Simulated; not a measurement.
# GdCo2B2C (I4/mmm): the equilibrium volume, part 2 of 2

Aim: the volume at which the pressure of GdCo2B2C (I4/mmm) vanishes.

DFT PBEsol, scalar-relativistic, plane waves, PAW.

### 3 Full relaxation

File input.yaml:

```yaml
crystal:
  lattice:
    - [-1.78887688, 1.78887688, 5.14193056]
    - [1.78887688, -1.78887688, 5.14193056]
    - [1.78887688, 1.78887688, -5.14193056]
  atoms:
    - { symbol: B, position: [0.646926, 0.646926, 0.0] }
    - { symbol: B, position: [0.353074, 0.353074, 0.0] }
    - { symbol: C, position: [0.5, 0.5, 0.0] }
    - { symbol: Co, position: [0.25, 0.75, 0.5], spin: -0.13 }
    - { symbol: Co, position: [0.75, 0.25, 0.5], spin: -0.13 }
    - { symbol: Gd, position: [0.0, 0.0, 0.0], spin: 7.51 }
basis:
  ecutwfc: 420
kpoints:
  mp_grid: { grid: [12, 12, 12] }
hamiltonian:
  xc: pbesol
scf:
  occupations: { method: gaussian, width: 0.05 }
  lower_state_search: "off"
output:
  forces: true
  stress: true
  eigenvalues: true
  populations: true
  hubbard: { sites: [{ species: Gd, l: f }] }
magnetization:
  spin_polarized: true
relax:
  adjacent_minimum: "off"
  f_tol: 0.005
  max_steps: 80
  cell: { stress_tol: 0.05 }
```

Command:

```bash
dft run input.yaml --threads 8 --pin off --max-ram 14336MiB --backend cpu --events-out ev --progress --plain --runs-dir out
```

Log:

```text
Warning: RAYON_NUM_THREADS=8 ignored (pool sized by the plan → 8); use --threads N
basis.fft_grid_basis auto: the FFT boxes are laid along the combinations [[1, 0, 1], [0, 1, 1], [0, 0, 1]] of the cell's own vectors, 3.578, 3.578 and 5.731 Å long. The dense box has 24×24×40 points. Along the cell's own vectors, as sized, it would have 40×40×40, 2.78 times as many. Of the 16 symmetry operations that the crystal satisfies within crystal.symmetry.tolerance (time reversal apart; of a slab, those that keep its plane) the dense box along the cell's own vectors carries 16, and the one as laid loses 12 of those. basis.fft_grid_basis: typed keeps the cell's own vectors: state it where this run's energies or levels are differenced outside the engine with another run's, or held beside a run that keeps those vectors.
Gd: projections on atomic orbitals take those of the free atom [Kr 4d10] 4f7 5s2 5p6 5d1 6s2, of charge +0.00 (hamiltonian.pseudopotentials.projection_atoms); the dataset's partial waves leave at most 2.5e-4 of an orbital's norm unspanned inside its sphere
Engine: dft, aarch64-unknown-linux-gnu
Pseudopotentials: kind: paw
Pseudopotential: B, paw, valence charge 3, recommended cutoff 420 eV (normal), B.paw
Pseudopotential: C, paw, valence charge 4, recommended cutoff 420 eV (normal), C.paw
Pseudopotential: Co, paw, valence charge 17, recommended cutoff 420 eV (normal), Co.paw
Pseudopotential: Gd, paw, valence charge 18, recommended cutoff 420 eV (normal), Gd.paw
Functional definition: PBEsol
  exchange = pbesol_x
  correlation = pbesol_c
Crystal: 6 atoms, lattice volume = 65.818 Å³
Basis set: ecut = 420 eV, 1281 PW (Γ), FFT grids on a1+a3, a2+a3, a3, exchange–correlation on 48×48×80 points (8 copies of the dense FFT grid, shifted against one another)
Bands: 42, of which v1, the nominal top of the filled ones, is band 31 counted from 1 (30 counted from 0)
Symmetry: 16 space group operations
Space group: I4/mmm (ITA 139), of the structure as read, at distance tolerance 4.0e-5 Å
Magnetic group: BNS 139.531 (UNI 1191), of the structure as read, at distance tolerance 4.0e-5 Å
k-points: 163 of 1728
Non-local potential: B, projectors of the file, l = 0: 2, l = 1: 2, l = 2: 1
Non-local potential: C, projectors of the file, l = 0: 2, l = 1: 2, l = 2: 1
Non-local potential: Co, projectors of the file, l = 0: 3, l = 1: 2, l = 2: 3, l = 3: 1
Non-local potential: Gd, projectors of the file, l = 0: 3, l = 1: 2, l = 2: 2, l = 3: 3
PAW form: soft (Blöchl's): semilocal exchange-correlation on the pseudo side does not see the compensation charge
PAW frozen core: B, regenerated for the run's functional, and the local potential with it (the file was generated under x = pbe(κ = 0.804, μ = 0.2195149727645171), c = pbe(β = 0.06672455060314922))
PAW frozen core: C, regenerated for the run's functional, and the local potential with it (the file was generated under x = pbe(κ = 0.804, μ = 0.2195149727645171), c = pbe(β = 0.06672455060314922))
PAW frozen core: Co, regenerated for the run's functional, and the local potential with it (the file was generated under x = pbe(κ = 0.804, μ = 0.2195149727645171), c = pbe(β = 0.06672455060314922))
PAW frozen core: Gd, regenerated for the run's functional, and the local potential with it (the file was generated under x = pbe(κ = 0.804, μ = 0.2195149727645171), c = pbe(β = 0.06672455060314922))
PAW one-centre angular grid: B, 110 points (default); XC on 64 Gauss nodes
PAW one-centre angular grid: C, 110 points (default); XC on 64 Gauss nodes
PAW one-centre angular grid: Co, 590 points (default); XC on 64 Gauss nodes
PAW one-centre angular grid: Gd, 590 points (default); XC on 64 Gauss nodes
Initial density: superposition of atomic densities (chi_scale 0.1, normalization cell, long waves kept (reshape's long-wave potential 0.02 eV rms))
Starting moments: Σ|m| = 7.77 μB on 3 of 6 sites
Initial wavefunctions: pseudopotential atomic-orbital guess
Functional: x = pbesol(κ = 0.804, μ = 0.12345679012345678), c = pbesol(β = 0.046)
SCF iter   1: F=—  HF=-19968.931986 eV  |F-HF|=—  |Δ(HF+E_count)|=         —  Δρ=2.18e-1 (↑2.18e-1 ↓1.86e-1)  dr2=5.88e1  dr2_m=1.06e1  M=6.184 μB ∫|m|=6.611 μB  β_m=0.25  ethr=3.10e-3  ⟨swp⟩=6.0  Hψ=50094  notcnv=0  defer=9
Mixer restart at iter 1: flushing history
preconditioner: auto → Kerker (q_TF=auto, 2.701 Å⁻¹)  [metal: Δε(μ)=0.000 eV  Ē_g=8.529 eV  σ=0.050 eV  W_gap=0.00  n_scr=24 (ndim 8)  ℏωp=30.4 eV  f_vac=0.000  D(μ)=15.36/eV (n_scr^D=294)]
spin=Collinear: Kerker preconditioning applied to the charge; magnetization (m = ρ↑ − ρ↓) channel mixes plain (no charge-response kernel on spin).
SCF iter   2: F=—  HF=-19969.732293 eV  |F-HF|=—  |Δ(HF+E_count)|=   8.00e-1  Δρ=1.97e-1 (↑1.20e-1 ↓1.97e-1)  dr2=3.52e1  dr2_m=7.14e0  M=6.363 μB ∫|m|=6.827 μB  β_m=0.09  ethr=3.10e-3  ⟨swp⟩=3.8  Hψ=33963  notcnv=0  defer=909
Mixer restart at iter 2: flushing history
SCF iter   3: F=—  HF=-19967.922201 eV  |F-HF|=—  |Δ(HF+E_count)|=    1.81e0  Δρ=1.59e-1 (↑1.21e-1 ↓1.59e-1)  dr2=5.70e0  dr2_m=1.05e1  M=6.915 μB ∫|m|=7.406 μB  β_m=1.00  ethr=3.10e-3  ⟨swp⟩=2.9  Hψ=24531  notcnv=0  defer=988
SCF iter   4: F=—  HF=-19966.052788 eV  |F-HF|=—  |Δ(HF+E_count)|=    1.87e0  Δρ=2.82e-2 (↑1.69e-2 ↓2.82e-2)  dr2=1.38e0  dr2_m=5.32e-2  M=6.804 μB ∫|m|=7.334 μB  β_m=1.00  ethr=3.10e-3  ⟨swp⟩=2.7  Hψ=25369  notcnv=0  defer=1001
SCF iter   5: F=—  HF=-19967.259907 eV  |F-HF|=—  |Δ(HF+E_count)|=    1.21e0  Δρ=1.74e-2 (↑1.74e-2 ↓1.73e-2)  dr2=8.93e-1  dr2_m=1.67e-3  M=6.787 μB ∫|m|=7.290 μB  β_m=0.30  ethr=2.22e-3  ⟨swp⟩=2.3  Hψ=19987  notcnv=0  defer=1055
Mixer restart at iter 5: flushing history
spin-set hold released at iteration 5 (site moments contracting): the magnetisation degrees of freedom join the quasi-Newton model from the next iteration; the mixer history was flushed
SCF iter   6: F=—  HF=-19968.046854 eV  |F-HF|=—  |Δ(HF+E_count)|=   7.87e-1  Δρ=1.07e-2 (↑1.05e-2 ↓1.07e-2)  dr2=2.60e-1  dr2_m=3.04e-4  M=6.753 μB ∫|m|=7.277 μB  β_m=0.57  ethr=1.44e-3  ⟨swp⟩=2.1  Hψ=18288  notcnv=0  defer=1040
SCF iter   7: F=—  HF=-19969.543465 eV  |F-HF|=—  |Δ(HF+E_count)|=    1.50e0  Δρ=7.22e-2 (↑7.22e-2 ↓6.68e-2)  dr2=1.01e1  dr2_m=6.12e-3  M=6.855 μB ∫|m|=7.248 μB  β_m=0.32  ethr=4.20e-4  ⟨swp⟩=3.7  Hψ=31230  notcnv=0  defer=1030  recentre
SCF iter   8: F=—  HF=-19968.734110 eV  |F-HF|=—  |Δ(HF+E_count)|=   8.09e-1  Δρ=5.29e-3 (↑5.29e-3 ↓5.04e-3)  dr2=1.23e-1  dr2_m=4.38e-4  M=6.802 μB ∫|m|=7.282 μB  β_m=0.39  ethr=4.20e-4  ⟨swp⟩=3.1  Hψ=31328  notcnv=0  defer=1040
SCF iter   9: F=—  HF=-19968.766962 eV  |F-HF|=—  |Δ(HF+E_count)|=   3.29e-2  Δρ=3.78e-3 (↑3.78e-3 ↓3.10e-3)  dr2=5.75e-2  dr2_m=3.63e-4  M=6.805 μB ∫|m|=7.274 μB  β_m=0.52  ethr=1.99e-4  ⟨swp⟩=2.4  Hψ=23635  notcnv=0  defer=1043
SCF iter  10: F=—  HF=-19968.760366 eV  |F-HF|=—  |Δ(HF+E_count)|=   6.60e-3  Δρ=2.71e-3 (↑2.48e-3 ↓2.71e-3)  dr2=1.14e-2  dr2_m=2.32e-4  M=6.792 μB ∫|m|=7.265 μB  β_m=0.76  ethr=9.27e-5  ⟨swp⟩=2.1  Hψ=17299  notcnv=0  defer=1041
SCF iter  11: F=—  HF=-19968.760754 eV  |F-HF|=—  |Δ(HF+E_count)|=   3.88e-4  Δρ=1.99e-3 (↑1.80e-3 ↓1.99e-3)  dr2=6.37e-3  dr2_m=4.67e-5  M=6.790 μB ∫|m|=7.262 μB  β_m=0.88  ethr=1.84e-5  ⟨swp⟩=1.1  Hψ=12712  notcnv=0  defer=1041
SCF iter  12: F=—  HF=-19968.760354 eV  |F-HF|=—  |Δ(HF+E_count)|=   3.99e-4  Δρ=5.74e-4 (↑5.74e-4 ↓3.49e-4)  dr2=5.01e-4  dr2_m=1.35e-5  M=6.798 μB ∫|m|=7.260 μB  β_m=0.81  ethr=1.03e-5  ⟨swp⟩=2.2  Hψ=18506  notcnv=0  defer=1041
SCF iter  13: F=—  HF=-19968.760336 eV  |F-HF|=—  |Δ(HF+E_count)|=   1.83e-5  Δρ=5.52e-4 (↑5.52e-4 ↓3.65e-4)  dr2=4.91e-4  dr2_m=7.03e-6  M=6.799 μB ∫|m|=7.258 μB  β_m=0.90  ethr=8.08e-7  ⟨swp⟩=1.5  Hψ=13447  notcnv=0  defer=1041
SCF iter  14: F=—  HF=-19968.760308 eV  |F-HF|=—  |Δ(HF+E_count)|=   2.81e-5  Δρ=1.39e-4 (↑5.28e-5 ↓1.39e-4)  dr2=1.78e-5  dr2_m=1.68e-6  M=6.799 μB ∫|m|=7.257 μB  β_m=0.95  ethr=7.92e-7  ⟨swp⟩=1.7  Hψ=13574  notcnv=0  defer=1041
SCF iter  15: F=—  HF=-19968.760317 eV  |F-HF|=—  |Δ(HF+E_count)|=   8.55e-6  Δρ=7.39e-5 (↑3.03e-5 ↓7.39e-5)  dr2=2.04e-6  dr2_m=1.49e-6  M=6.800 μB ∫|m|=7.255 μB  β_m=0.98  ethr=2.87e-8  ⟨swp⟩=1.7  Hψ=14734  notcnv=0  defer=1041
SCF iter  16: F=—  HF=-19968.760318 eV  |F-HF|=—  |Δ(HF+E_count)|=   1.01e-6  Δρ=5.43e-5 (↑5.03e-5 ↓5.43e-5)  dr2=9.44e-7  dr2_m=1.40e-6  M=6.802 μB ∫|m|=7.253 μB  β_m=0.99  ethr=3.29e-9  ⟨swp⟩=2.0  Hψ=20662  notcnv=0  defer=1041
SCF iter  17: F=—  HF=-19968.760319 eV  |F-HF|=—  |Δ(HF+E_count)|=   1.61e-6  Δρ=8.46e-5 (↑8.46e-5 ↓4.97e-5)  dr2=3.81e-6  dr2_m=1.54e-6  M=6.804 μB ∫|m|=7.250 μB  β_m=0.98  ethr=1.52e-9  ⟨swp⟩=2.5  Hψ=22120  notcnv=0  defer=1041
SCF iter  18: F=—  HF=-19968.760320 eV  |F-HF|=—  |Δ(HF+E_count)|=   6.64e-7  Δρ=5.05e-5 (↑3.44e-5 ↓5.05e-5)  dr2=1.21e-6  dr2_m=9.04e-7  M=6.809 μB ∫|m|=7.244 μB  β_m=0.99  ethr=1.52e-9  ⟨swp⟩=2.4  Hψ=22962  notcnv=0  defer=1041
SCF iter  19: F=—  HF=-19968.760322 eV  |F-HF|=—  |Δ(HF+E_count)|=   1.70e-6  Δρ=8.98e-5 (↑2.53e-5 ↓8.98e-5)  dr2=7.35e-6  dr2_m=6.82e-7  M=6.812 μB ∫|m|=7.240 μB  β_m=0.04  ethr=1.52e-9  ⟨swp⟩=2.2  Hψ=21682  notcnv=0  defer=1040  recentre
SCF iter  20: F=—  HF=-19968.760320 eV  |F-HF|=—  |Δ(HF+E_count)|=   1.35e-6  Δρ=4.19e-5 (↑3.88e-5 ↓4.19e-5)  dr2=1.17e-7  dr2_m=9.58e-7  M=6.810 μB ∫|m|=7.243 μB  β_m=0.16  ethr=1.52e-9  ⟨swp⟩=2.1  Hψ=18342  notcnv=0  defer=1040
SCF iter  21: F=—  HF=-19968.760322 eV  |F-HF|=—  |Δ(HF+E_count)|=   2.16e-6  Δρ=3.39e-5 (↑2.75e-5 ↓3.39e-5)  dr2=1.36e-7  dr2_m=5.49e-7  M=6.817 μB ∫|m|=7.234 μB  β_m=0.64  ethr=1.61e-10  ⟨swp⟩=12.6  Hψ=74304  notcnv=0
SCF iter  22: F=—  HF=-19968.760325 eV  |F-HF|=—  |Δ(HF+E_count)|=   2.35e-6  Δρ=1.25e-5 (↑1.25e-5 ↓8.38e-6)  dr2=2.80e-7  dr2_m=5.05e-9  M=6.834 μB ∫|m|=7.212 μB  β_m=0.84  ethr=1.89e-10  ⟨swp⟩=3.9  Hψ=32816  notcnv=0
SCF iter  23: F=—  HF=-19968.760325 eV  |F-HF|=—  |Δ(HF+E_count)|=   5.92e-8  Δρ=1.43e-5 (↑4.69e-6 ↓1.43e-5)  dr2=1.91e-7  dr2_m=1.53e-8  M=6.830 μB ∫|m|=7.217 μB  β_m=0.88  ethr=1.89e-10  ⟨swp⟩=2.8  Hψ=24082  notcnv=0
SCF iter  24: F=-19968.760325 eV  HF=-19968.760325 eV  |F-HF|=1.89e-8  |Δ(HF+E_count)|=   5.54e-8  Δρ=4.50e-6 (↑1.58e-6 ↓4.50e-6)  dr2=2.11e-8  dr2_m=1.52e-9  M=6.834 μB ∫|m|=7.212 μB  ethr=1.61e-10  ⟨swp⟩=4.9  Hψ=61947  notcnv=0
SCF 1 converged in 24 iterations: F = -19968.760325 eV  dr2 = 2.11e-8
relax step   1: F+E_penalty+E_count = -19968.76032477 eV  Δ(F+E_penalty+E_count) = +0.000e0 eV  max|allowed force component| = 1.896e-1 eV/Å  Δτ_max = 0.0000 Å  P = -7.882 GPa  Ω = 65.818 Å³  (24 SCF iters, dr2 threshold 1.00e-7 eV, accepted)
[... from here on, the SCF cycles and remarks between the steps are left out ...]
relax step   2: F+E_penalty+E_count = -19968.82959200 eV  Δ(F+E_penalty+E_count) = -6.927e-2 eV  max|allowed force component| = 2.367e-1 eV/Å  Δτ_max = 0.0023 Å  P = -1.905 GPa  Ω = 63.785 Å³  energy of the carried Pulay correction = +2.725e-3 eV  (13 SCF iters, dr2 threshold 6.00e-7 eV, accepted)
relax step   3: F+E_penalty+E_count = -19968.83621381 eV  Δ(F+E_penalty+E_count) = -6.622e-3 eV  max|allowed force component| = 1.397e-1 eV/Å  Δτ_max = 0.0050 Å  P = +0.165 GPa  Ω = 63.119 Å³  energy of the carried Pulay correction = +3.637e-3 eV  (11 SCF iters, dr2 threshold 6.00e-7 eV, accepted)
relax step   4: F+E_penalty+E_count = -19968.83710869 eV  Δ(F+E_penalty+E_count) = -8.949e-4 eV  max|allowed force component| = 2.572e-2 eV/Å  Δτ_max = 0.0080 Å  P = -0.043 GPa  Ω = 63.132 Å³  energy of the carried Pulay correction = +3.619e-3 eV  (10 SCF iters, dr2 threshold 6.00e-7 eV, accepted)
relax step   5: F+E_penalty+E_count = -19968.83716517 eV  Δ(F+E_penalty+E_count) = -5.648e-5 eV  max|allowed force component| = 2.544e-3 eV/Å  Δτ_max = 0.0002 Å  P = +0.014 GPa  Ω = 63.122 Å³  energy of the carried Pulay correction = +3.633e-3 eV  (6 SCF iters, dr2 threshold 1.44e-7 eV, accepted)
relax step   6: F+E_penalty+E_count = -19968.83415632 eV  Δ(F+E_penalty+E_count) = +3.009e-3 eV  max|allowed force component| = 1.849e-3 eV/Å  Δτ_max = 0.0000 Å  P = -0.052 GPa  Ω = 63.122 Å³  stress off target by 6.97e-2 GPa  SCF on the basis re-selected at this cell (its energy is not comparable with the rows above)  (12 SCF iters)
relax step   7: F+E_penalty+E_count = -19968.83418252 eV  Δ(F+E_penalty+E_count) = -2.620e-5 eV  max|allowed force component| = 8.722e-5 eV/Å  Δτ_max = 0.0001 Å  P = +0.001 GPa  Ω = 63.106 Å³  energy of the carried Pulay correction = +2.208e-5 eV  (6 SCF iters, dr2 threshold 1.21e-8 eV, accepted)
relax step   8: F+E_penalty+E_count = -19968.83416703 eV  Δ(F+E_penalty+E_count) = +1.549e-5 eV  max|allowed force component| = 1.255e-4 eV/Å  Δτ_max = 0.0000 Å  P = +0.000 GPa  Ω = 63.106 Å³  stress off target by 2.79e-3 GPa  SCF on the basis re-selected at this cell (its energy is not comparable with the rows above)  (6 SCF iters)
basis re-selected at this cell: Δ(F+E_penalty+E_count) = +1.549e-5 eV, ΔP = -0.000 GPa vs the last step (what re-selecting the basis moved, of the pressure what is left beyond the Pulay correction that the steps carried, after the strain that the cell walked since its last selection, with what the two solves' SCF thresholds leave and, on support functions, any second-order correction that the steps lacked; it is no measure of the basis error at this ecutwfc). This SCF's stress stands 2.79e-3 GPa from its target on what of the cell is left free (relax.cell.stress_tol is 5.00e-2 GPa) and its largest allowed force component is 1.25e-4 eV/Å (relax.f_tol is 5.00e-3 eV/Å): within both
SCF converged after 6 iterations
Magnetization: 6.8590 μB (34.4295 up, 27.5705 down)
Absolute magnetization: 7.1555 μB (∫|ρ↑−ρ↓|, with the PAW one-centre terms)
Spin contamination: 0.1665 ħ² per cell (⟨S²⟩ above its minimum at these occupations)
Per-site moments (μB) at R_I (Å): [(0.00094461950695968, 0.6218262333994639), (0.0009446195069596389, 0.6218262333994633), (-0.04033501846361062, 0.6218262333994633), (-0.036363063701339564, 0.8431703661798695), (-0.03636306370133972, 0.8431703661798695), (6.807315358995688, 1.0265346134792566)]
Free energy (F): -19968.834167 eV
Harris-Foulkes:  -19968.834167 eV  (|F-HF|=7.28e-12)
Internal energy: -19968.829562 eV  (E = F + TS)
E sigma→0 (E₀):  -19968.831865 eV
Entropy (-TS):   -0.004605 eV (-0.767 meV/atom)
Fermi energy:    15.746976 eV
--- Per-component energies (eV) ---
  E_band       = -427.828426
  E_kinetic    = 1513.108260
  E_local      = -8841.569275  (includes V_loc(G=0)·N_el)
  E_nonlocal   = 1250.287179
  E_hartree    = 3774.543508
  E_xc         = -664.867560
  E_vxc        = -804.971924  (∫ρ·V_xc dr)
  E_paw        = -9558.287213  (= ΣΔE_a)
  E_vpaw       = -1093.770157  (= ΣTr[D̂ρ^β])
  E_aug_tail   = 0.000106  (compensation charges beyond the density's cutoff)
  E_ewald      = -7443.133100
  E_core_change = 1.088532  (= ΣΔE_core)
  E_smearing   = -0.004605  (= −TS)
  E_closure    = 0.000000  (closes the sum)
  Σ components = -19968.834167   (vs F -19968.834167, Δ=0.00e0)
--- Forces (eV/Å), atoms counted from 1 ---
  atom   1  B     -0.00000000    -0.00000000     0.00012549
  atom   2  B      0.00000000    -0.00000000    -0.00012549
  atom   3  C     -0.00000000    -0.00000000     0.00000000
  atom   4  Co     0.00000000     0.00000000     0.00000000
  atom   5  Co    -0.00000000     0.00000000    -0.00000000
  atom   6  Gd     0.00000000     0.00000000     0.00000000
  max |Σ_I F_I| component: 3.47e-18 eV/Å
--- Stress (GPa, compression-positive) ---
       -0.000707      -0.000000       0.000000
       -0.000000      -0.000707       0.000000
        0.000000      -0.000000       0.002786
  P = ⅓ Tr σ = 0.0005 GPa (0.005 kbar)
--- Band table (eV; the first three rows and the last of 326) ---
  k-point 0 ↑: bands = ["-78.3615", "-78.3227", "-41.9389", "-41.9389", "-41.7753", "-41.7753", "-41.6429", "-41.6048", "-28.1387", "-5.6894", "-5.5003", "-5.5003", "2.6849", "7.5471", "7.6992", "11.0969", "11.7339", "11.7339", "12.2500", "12.2867", "12.2867", "12.3658", "12.3979", "12.8227", "12.8227", "13.0228", "14.2037", "14.2371", "14.2371", "15.3158", "15.3964", "15.9113", "15.9113", "15.9275", "15.9275", "15.9490", "16.6957", "17.5078", "20.3044", "20.3484", "21.9767", "22.5185"]
[... 3 lines left out ...]
--- Relaxed structure (6 steps of the walk, 6 accepted, 2 SCFs on fresh bases) ---
  F+E_penalty+E_count = -19968.83416703 eV   max|allowed force component| = 1.255e-4 eV/Å   (the final SCF, on the basis selected at the relaxed cell)
  cell:  # Å, volume = 63.1060 Å³
    - [-1.7596838456094395, 1.7596838456094395, 5.094963725221064]
    - [1.7596838456094395, -1.7596838456094395, 5.094963725221064]
    - [1.7596838456094395, 1.7596838456094395, -5.094963725221064]
  atoms:
    - { symbol: B, position: [0.6479360420224037, 0.6479360420224037, 8.933969834286815e-34] }
    - { symbol: B, position: [0.35206395797759654, 0.35206395797759654, 8.754565194401706e-34] }
    - { symbol: C, position: [0.5000000000000001, 0.5000000000000001, 7.389156366359121e-34] }
    - { symbol: Co, position: [0.2500000000000001, 0.75, 0.5] }
    - { symbol: Co, position: [0.75, 0.2500000000000001, 0.5] }
    - { symbol: Gd, position: [2.1085507861963782e-20, 2.1085507861962584e-20, -6.908273349971834e-34] }
--- Löwdin populations: 6 sites ---
  site symbol       q [e]    m [muB]
     0      B      3.5675     0.0119
     1      B      3.5675     0.0119
     2      C      4.3450    -0.0843
     3     Co     16.3915    -0.0429
     4     Co     16.3915    -0.0429
     5     Gd     17.4667     7.0056
  spilling = 0.004359 (of n_electrons = 62.000000)
--- Occupation matrices: 1 shell (Löwdin-built; ε = 2.00e-2, provisional) ---
  Gd5 f_4F: site group D4h (4/mmm)
  Gd5 f_4F up     Tr n = 6.9784  λ = 0.993 0.993 0.998 0.998 0.998 0.998 0.999  [7× z3 0.14 Eu(0.57)]
  Gd5 f_4F dn     Tr n = 0.1546  λ = 0.010 0.014 0.014 0.015 0.015 0.043 0.043  [5× z3 0.20 Eu(0.40) | 2× xz2 0.28 Eu(1.00)]
  Tr n, λ and their labels are of the run-group-symmetrised matrices; stabiliser: 16 of 32 elements of G0×{1,Θ} (closed), max defect 4.1e-15 at τ = 4.2e-3
```

It took 72 s on 8 threads of Arm Neoverse V2, shared host; peak memory 1 GiB.

Relaxation path:

```
step  energy from step 1 (meV/atom)  largest force component (eV/Å)  pressure (GPa)  volume (Å³/atom)
   1                            0.0                           0.190           -7.88            10.970
   2                          -11.5                           0.237           -1.90            10.631
   3                          -12.6                           0.140            0.17            10.520
   4                          -12.8                           0.026           -0.04            10.522
   5                          -12.8                           0.003            0.01            10.520
   6                          -12.3                           0.002           -0.05            10.520
   7                          -12.3                           0.000            0.00            10.518
   8                          -12.3                           0.000            0.00            10.518
```

Step 1 is the start. Step 6 repeats a cell on a basis chosen anew, so the energy can jump there without a move. Step 8 repeats the geometry before it on a plane-wave basis chosen anew for the final cell, which leaves the energy as it was. The run keeps the 16 symmetry operations that it found, so it can't reach a distortion that breaks them.

This gives: volume 10.518 Å³/atom, pressure 0.00 GPa, no gap, spin moments in the atoms' spheres Gd 6.81 μB.

### 4 The cell, before and after

The cell before and after:

| cell as typed | before | after | change |
| --- | --- | --- | --- |
| a (Å) | 5.731 | 5.670 | -1.1 % |
| b (Å) | 5.731 | 5.670 | -1.1 % |
| c (Å) | 5.731 | 5.670 | -1.1 % |
| α (°) | 143.62 | 143.84 | +0.22° |
| β (°) | 143.62 | 143.84 | +0.22° |
| γ (°) | 52.39 | 52.07 | -0.33° |
| volume (Å³/atom) | 10.970 | 10.518 | -4.1 % |
| shortest distance (Å) | 1.511 | 1.507 | -0.2 % |
| space group | I4/mmm | I4/mmm | same |

### 5 Summary of results

What follows sums up all 2 parts. Changes of volume or cell count from the first structure of part 1.

| quantity | value |
| --- | --- |
| volume | 10.518 Å³/atom |
| pressure | 0.00 GPa |
| conventional cell | a = 3.519 Å, b = 3.519 Å, c = 10.190 Å, α = 90.00°, β = 90.00°, γ = 90.00° |
| gap on the mesh | none (metal) |
| spin moments in spheres | Gd 6.81 μB |

**Reading.** From the first run shown, the volume went from 10.97 to 10.52 Å³/atom (-4.1 %) in 2 runs, where the pressure is zero within 0.01 GPa. No U acts on the 4f shell, so its levels can lie too near the Fermi level. Spin–orbit coupling is left out, though the cell holds Gd; it splits the 4f levels.
